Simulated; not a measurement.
**BaS under changes of volume**

One of the cells (32.576 Å³/atom); the others are scaled copies at fixed shape and fractional positions:

```
Ba S
1.0
     0.00000    3.19375    3.19375
     3.19375    0.00000    3.19375
     3.19375    3.19375    0.00000
Ba S
1 1
Direct
  0.00000 0.00000 0.00000
  0.50000 0.50000 0.50000
```

```yaml
Program: an electronic-structure code
Functional: r2SCAN
Potentials_or_basis: all-electron LAPW, scalar-relativistic
Cutoff: 137 eV (chosen from the basis error)
Basis_error_allowed: 0.001 eV/atom
k_mesh: 7 × 7 × 7
Occupations: fermi-dirac, width 0.05 eV
Spin: no spin polarisation
```

| volume (Å³/atom) | energy over the lowest point (meV/atom) | pressure (GPa) | gap on the mesh (eV) |
| --- | --- | --- | --- |
| 30.622 | 31.03 | 4.2 | 2.51 |
| 31.273 | 16.47 | 3.0 | 2.55 |
| 31.925 | 6.77 | 1.8 | 2.58 |
| 32.576 | 1.43 | 0.8 | 2.61 |
| 33.228 | 0.00 | -0.1 | 2.64 |
| 33.879 | 2.10 | -0.9 | 2.67 |
| 34.531 | ? | ? | ? |

Q: What does the run at 34.531 Å³/atom give?

A: Energy over the lowest point 7.35 meV/atom; pressure -1.7 GPa; gap on the mesh 2.69 eV.

Worked out: A Birch-Murnaghan fit of order 3 (a polynomial in V^(-2/3)) to the other rows has its minimum at 33.15 Å³/atom with B0 = V·E''(V) = 45 GPa and B' = 4.4. It gives 7.36 meV/atom at 34.531 Å³/atom, against the run's 7.35, and -dE/dV = -1.7 GPa, against -1.7. 

Energies are extrapolated to zero smearing.

Caveats: spin-orbit coupling is left out, which moves the levels of the heavy elements; an odd mesh through Γ misses points on the zone boundary, where band edges often lie.

Time and hardware: 7 timed runs behind this (r2SCAN single point; inputs of 2 atoms) took 5.6 to 5.9 s of wall time each (median 5.7 s), on one thread of Arm Neoverse V2. Launch command: `dft run input.yaml --threads 1 --pin off --max-ram 3072MiB --backend cpu --events-out ev --progress --plain --runs-dir out`. The hosts were shared, and the program was a development build.
